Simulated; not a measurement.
# HfO2: symmetry broken, then relaxed

The task, for HfO2: break the symmetry and see whether a relaxation comes back and disturb the structure and relax it again.

Computed with an electronic-structure code (DFT r2SCAN, scalar-relativistic, plane waves, PAW, unless a step's input says otherwise).

1 further run of the same task is left out (set aside as unsound or not needed).

## Step 1: Starting point

It takes space group P4_2/mnm (No. 136, tetragonal). The conventional cell has a = 4.838 Å, b = 4.838 Å, c = 3.220 Å, α = 90.00°, β = 90.00°, γ = 90.00°. Hf (site symmetry mmm) has 6 O at 2.09 Å in its first shell of neighbours. Around O (site symmetry m2m) lie 3 Hf at 2.09 Å.

Structure file:

```
CELL_PARAMETERS angstrom
4.83820 0.00000 0.00000
0.00000 4.83820 0.00000
0.00000 0.00000 3.22035
ATOMIC_POSITIONS crystal
Hf 0.00000 0.00000 0.00000
Hf 0.50000 0.50000 0.50000
O 0.19492 0.80508 0.50000
O 0.30508 0.30508 0.00000
O 0.69492 0.69492 0.00000
O 0.80508 0.19492 0.50000
```

It goes back to an entry of the Materials Project, which need not be the stable form.

It is the result of an earlier relaxation at this level (volume 12.56 Å³/atom; gap on the mesh: 4.53 eV).

## Step 2: Zero of energy

The reference gives a free energy of -33752.6216 eV, pressure 0.00 GPa, largest force 0.000 eV/Å and gap on the mesh 4.53 eV. It was computed beforehand with the settings of the runs below.

## Step 3: The disturbance

Cell sheared at random, sigma 0.03, atoms nudged by 0.01 Å. Displacements in the unstrained cell, with the mean shift removed:

```csv
atom,ux (Å),uy (Å),uz (Å)
Hf1,-0.005,-0.003,-0.001
Hf2,0.007,-0.009,-0.003
O3,-0.004,0.008,-0.003
O4,-0.008,0.001,0.001
O5,-0.001,0.000,0.005
O6,0.011,0.003,0.000
```

Strain (xx, yy, zz, yz, xz, xy; engineering shear): (-0.0457, 0.0299, 0.0158, 0.0282, -0.0299, -0.0463).

## Step 4: The disturbed cell, one point

Input file input.yaml:

```yaml
crystal:
  lattice:
    - [4.6169431021, -0.111951883, -0.0722374441]
    - [-0.111951883, 4.9827925853, 0.0681747331]
    - [-0.0480818336, 0.04537766, 3.2713811475]
  atoms:
    - { symbol: Hf, position: [-0.0009381428, -0.0007066583, -0.0002595075] }
    - { symbol: Hf, position: [0.5014691309, 0.4981783291, 0.4989900488] }
    - { symbol: O, position: [0.1940193147, 0.8067342313, 0.4991975576] }
    - { symbol: O, position: [0.303401759, 0.3052579725, 0.0003823105] }
    - { symbol: O, position: [0.6946803436, 0.6949478322, 0.0016943273] }
    - { symbol: O, position: [0.8073675946, 0.1955882932, 0.4999952634] }
basis:
  ecutwfc: 500
kpoints:
  mp_grid: { grid: [6, 6, 8] }
hamiltonian:
  xc: r2scan
scf:
  occupations: { method: gaussian, width: 0.05 }
output:
  forces: true
  stress: true
  eigenvalues: true
```

Command:

```sh
dft run input.yaml --threads 2 --pin off --max-ram 5120MiB --backend cpu --events-out ev --progress --plain --runs-dir out
```

Log, cut to the lines that bear on the results:

```text
Warning: RAYON_NUM_THREADS=2 ignored (pool sized by the plan → 2); use --threads N
[...]
Pseudopotentials: kind: paw
Pseudopotential: Hf, paw, valence charge 26, recommended cutoff 500 eV (meta_gga), Hf.paw
Pseudopotential: O, paw, valence charge 6, recommended cutoff 500 eV (meta_gga), O.paw
Functional definition: r2SCAN
[...]
Crystal: 6 atoms, lattice volume = 75.187 Å³
Basis set: ecut = 500 eV, 1895 PW (Γ), exchange–correlation on 144×160×96 points (64 copies of the dense FFT grid, shifted against one another)
Bands: 46, of which v1, the nominal top of the filled ones, is band 38 counted from 1 (37 counted from 0)
Symmetry: 1 space group operations
Space group: P1 (ITA 1), of the structure as read, at distance tolerance 4.2e-5 Å
[...]
SCF converged after 9 iterations
Free energy (F): -33752.357134 eV
[...]
E sigma→0 (E₀):  -33752.357134 eV
Fermi energy:    14.323320 eV
[...]
--- Forces (eV/Å), atoms counted from 1 ---
  atom   1  Hf     0.15782067    -0.01562757    -0.00181315
  atom   2  Hf    -0.14359590     0.06808646     0.05609362
  atom   3  O      0.23577696    -0.17704449     0.39800074
  atom   4  O      0.45371890     0.45314851    -0.02188848
  atom   5  O     -0.40097457    -0.45255491    -0.06258267
  atom   6  O     -0.30273719     0.12399818    -0.36779961
[...]
--- Stress (GPa, compression-positive) ---
        5.725302      10.457815       4.224048
       10.457812      -0.917158      -3.905029
        4.224046      -3.905030      -4.385528
  P = ⅓ Tr σ = 0.1409 GPa (1.409 kbar)
--- Band table (eV; the first three rows and the last of 148) ---
[...]
```

Wall time 55 s (2 threads of Intel Xeon Platinum 8175M at 2.50GHz (Skylake/Cascade Lake), shared host); peak memory 0.83 GiB.

(Part 1 of 4 ends here.)
